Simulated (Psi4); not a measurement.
**M06-L/cc-pVTZ run of CH3Br (bromomethane)**

Aim: the vertical ionisation energy of CH3Br (bromomethane) at M06-L/cc-pVTZ, from 2 runs. 

Program for the calculation: Psi4 1.11.

2 further runs of the same task are left out: 2 set aside as unsound or not needed. Runs told in other sessions of the task aren't counted.

**Measured values to compare with.**

NIST CCCBDB quotes, for the gas: dipole moment 1.81 D.

The results are compared with them further down.

## (1) Starting point

CH3Br has 5 atoms, charge 0, and is taken as a singlet. SMILES: `CBr`. Geometry: relaxed at PBE0-D4/def2-TZVP.

Bond lengths: C1–Br2 1.933 Å, C1–H3 1.086 Å, C1–H4 1.086 Å, C1–H5 1.086 Å. Angles: Br2–C1–H3 108.0°, Br2–C1–H4 108.0°, Br2–C1–H5 108.0°, H3–C1–H4 110.9°, H3–C1–H5 110.9°, H4–C1–H5 110.9°.

## (2) Energy and gradient at M06-L/cc-pVTZ

File ch3br.inp:

```
memory 1.6 GB

molecule mol {
  C     -0.106300     0.123600     0.088400
  Br     1.001100    -1.164400    -0.833200
  H      0.516500     0.973700     0.351300
  H     -0.506300    -0.354100     0.978000
  H     -0.905000     0.421200    -0.584500
  symmetry c1
  no_reorient
  no_com
}

set {
  basis                cc-pVTZ
  puream               true
  e_convergence        1e-09
  d_convergence        1e-08
  scf_type             pk
  dft_radial_points    99
  dft_spherical_points 590
}

e_tot, wfn = gradient('m06-l', return_wfn=True)
oeprop(wfn, 'MULLIKEN_CHARGES', 'LOWDIN_CHARGES', 'MAYER_INDICES')
```

On the command line:

```sh
$ psi4 ch3br.inp ch3br.out -n 1
```

ch3br.out:

```text
[...]
  Running in c1 symmetry.
[...]
  Nuclear repulsion =   89.459743213779106
[...]
  Multiplicity = 1
[...]
  Nalpha       = 22
  Nbeta        = 22
[...]
    Number of basis functions: 115
[...]
   @RKS iter   1: -2613.63380519099155   -1.36645e+00   1.10409e-02 DIIS/ADIIS
[...]
   @RKS iter  11: -2614.02251539286226   -6.82121e-12   9.36291e-09 DIIS
[...]
    Orbital Energies [Eh]
    ---------------------
    Doubly Occupied:
       1A   -482.124668     2A    -62.380969     3A    -56.087040
       4A    -56.082859     5A    -56.082859     6A    -10.100156
       7A     -8.692549     8A     -6.466362     9A     -6.451879
      10A     -6.451879    11A     -2.538132    12A     -2.534904
      13A     -2.534904    14A     -2.524090    15A     -2.524090
      16A     -0.765795    17A     -0.632788    18A     -0.409838
      19A     -0.409814    20A     -0.359593    21A     -0.250865
      22A     -0.250862
[...]
  @RKS Final Energy: -2614.02251539286226
   => Energetics <=
    Nuclear Repulsion Energy =             89.4597432137791060
    One-Electron Energy =               -3813.8334082882820439
    Two-Electron Energy =                1208.1534800489444024
    DFT Exchange-Correlation Energy =     -97.8023303673034405
    Empirical Dispersion Energy =           0.0000000000000000
    VV10 Nonlocal Energy =                  0.0000000000000000
    Total Energy =                      -2614.0225153928622603
[...]
 Multipole Moments:
 ------------------------------------------------------------------------------------
     Multipole            Electronic (a.u.)      Nuclear  (a.u.)        Total (a.u.)
 ------------------------------------------------------------------------------------
 L = 1.  Multiply by 2.5417464519 to convert [e a0] to [Debye]
 Dipole X            :        -63.7175813           63.3169746           -0.4006067
 Dipole Y            :         74.1115947          -73.6456507            0.4659440
 Dipole Z            :         53.0318191          -52.6984145            0.3334046
 Magnitude           :                                                    0.6991053
[...]
  -Total Gradient:
     Atom            X                  Y                   Z
    ------   -----------------  -----------------  -----------------
       1        0.000169861966    -0.000296295290    -0.000289523520
       2       -0.000919931864     0.001073412439     0.000771144961
       3        0.002323833959     0.001416934154     0.000097106970
       4       -0.000350500459    -0.002033066642     0.001715013343
       5       -0.001301994045    -0.000066251465    -0.002252589624
[...]
  Mulliken Charges: (a.u.)
   Center  Symbol    Alpha    Beta     Spin     Total
       1     C     3.12996  3.12996  0.00000 -0.25993
       2    BR    17.56224 17.56224  0.00000 -0.12449
       3     H     0.43595  0.43595  0.00000  0.12810
       4     H     0.43591  0.43591  0.00000  0.12817
       5     H     0.43593  0.43593  0.00000  0.12815
   Total alpha = 22.00000, Total beta = 22.00000, Total charge = -0.00000
  Lowdin Charges: (a.u.)
   Center  Symbol    Alpha    Beta     Spin     Total
       1     C     3.01691  3.01691  0.00000 -0.03381
[...]
```

It took 96 s on 1 thread of Intel Xeon 6975P-C (Granite Rapids), shared host; peak memory 1.5 GiB.

## (3) The doublet cation: a single-point energy at UM06-L/cc-pVTZ

File ch3br.xyz:

```xyz
5
CH3Br
C     -0.106300     0.123600     0.088400
Br     1.001100    -1.164400    -0.833200
H      0.516500     0.973700     0.351300
H     -0.506300    -0.354100     0.978000
H     -0.905000     0.421200    -0.584500
```

File job.py:

```python
import psi4

psi4.set_memory('1600 MB')
psi4.set_num_threads(1)
psi4.set_output_file('run.log', False)

with open('ch3br.xyz') as f:
    atoms = ''.join(f.readlines()[2:])
mol = psi4.geometry('1 2\n' + atoms + 'symmetry c1')

options = {'basis': 'cc-pVTZ', 'reference': 'uks', 'puream': True, 'e_convergence': 1e-09, 'd_convergence': 1e-08, 'scf_type': 'pk', 'dft_radial_points': 99, 'dft_spherical_points': 590, 'maxiter': 100}
psi4.set_options(options)

energy_value, wavefunction = psi4.energy('m06-l', molecule=mol, return_wfn=True)
print('E =', round(energy_value, 9))
```

On the command line:

```sh
$ python job.py
```

run.log:

```text
[...]
  Running in c1 symmetry.
[...]
  Nuclear repulsion =   89.459743213779106
[...]
  Multiplicity = 2
[...]
  Nalpha       = 22
  Nbeta        = 21
[...]
    Number of basis functions: 115
[...]
   @UKS iter   1: -2613.32477358447522   -1.05742e+00   1.00824e-02 DIIS/ADIIS
[...]
   @UKS iter  29: -2613.64371899858179   -4.54747e-13   1.29947e-10 DIIS
[...]
   @S^2 Observed:                7.545602698E-01
[...]
    Orbital Energies [Eh]
    ---------------------
    Alpha Occupied:
       1A   -482.480942     2A    -62.733587     3A    -56.441523
       4A    -56.438316     5A    -56.434218     6A    -10.352288
       7A     -9.042925     8A     -6.816734     9A     -6.809719
      10A     -6.795606    11A     -2.891206    12A     -2.890935
      13A     -2.880431    14A     -2.875079    15A     -2.872708
      16A     -1.083889    17A     -0.905242    18A     -0.674708
      19A     -0.655437    20A     -0.646747    21A     -0.589234
      22A     -0.548716
    Alpha Virtual:
      23A     -0.286673    24A     -0.138079    25A     -0.113777
[...]
  @UKS Final Energy: -2613.64371899858179
   => Energetics <=
    Nuclear Repulsion Energy =             89.4597432137791060
    One-Electron Energy =               -3799.5900963792300900
    Two-Electron Energy =                1193.9862497265755792
    DFT Exchange-Correlation Energy =     -97.4996155597063137
    Empirical Dispersion Energy =           0.0000000000000000
    VV10 Nonlocal Energy =                  0.0000000000000000
    Total Energy =                      -2613.6437189985817895
  UHF NO Occupations:
  HONO-2 :   20  A 1.9996218
  HONO-1 :   21  A 1.9987034
[...]
 Multipole Moments:
 ------------------------------------------------------------------------------------
     Multipole            Electronic (a.u.)      Nuclear  (a.u.)        Total (a.u.)
 ------------------------------------------------------------------------------------
 L = 1.  Multiply by 2.5417464519 to convert [e a0] to [Debye]
 Dipole X            :          4.0782372           -4.6833051           -0.6050679
 Dipole Y            :         -4.7227770            5.4472597            0.7244827
 Dipole Z            :         -3.3527788            3.8978624            0.5450836
 Magnitude           :                                                    1.0899993
[...]
```

On the terminal:

```text
E = -2613.643718999
```

Wall time 1.9 min (1 thread of Intel Xeon 6975P-C (Granite Rapids), shared host); peak memory 1.5 GiB.

## (4) Summary of results

Level: M06-L/cc-pVTZ.

| quantity | value |
| --- | --- |
| singlet CH3Br: total energy | -2614.02252 Eh |
| singlet CH3Br: dipole moment | 1.78 D |
| singlet CH3Br: HOMO energy | -6.83 eV |
| singlet CH3Br: LUMO energy | -0.45 eV |
| singlet CH3Br: HOMO–LUMO gap | 6.38 eV |
| singlet CH3Br: largest force on an atom | 0.140 eV/Å |
| doublet cation: total energy | -2613.64372 Eh |
| doublet cation: HOMO energy (highest over α and β) | -14.54 eV |
| doublet cation: LUMO energy (lowest over α and β) | -13.89 eV |
| doublet cation: ⟨S²⟩ | 0.755 |
| vertical ionisation energy (to the doublet cation) | 10.308 eV |

In words: The vertical ionisation energy comes to 10.31 eV (238 kcal/mol). The negative HOMO energy of the first species, 6.83 eV, lies 3.48 eV below that difference. At M06-L/cc-pVTZ: The measured dipole moment is 1.81 D (NIST CCCBDB); the computed value is 0.03 D (1.8 %) too low.
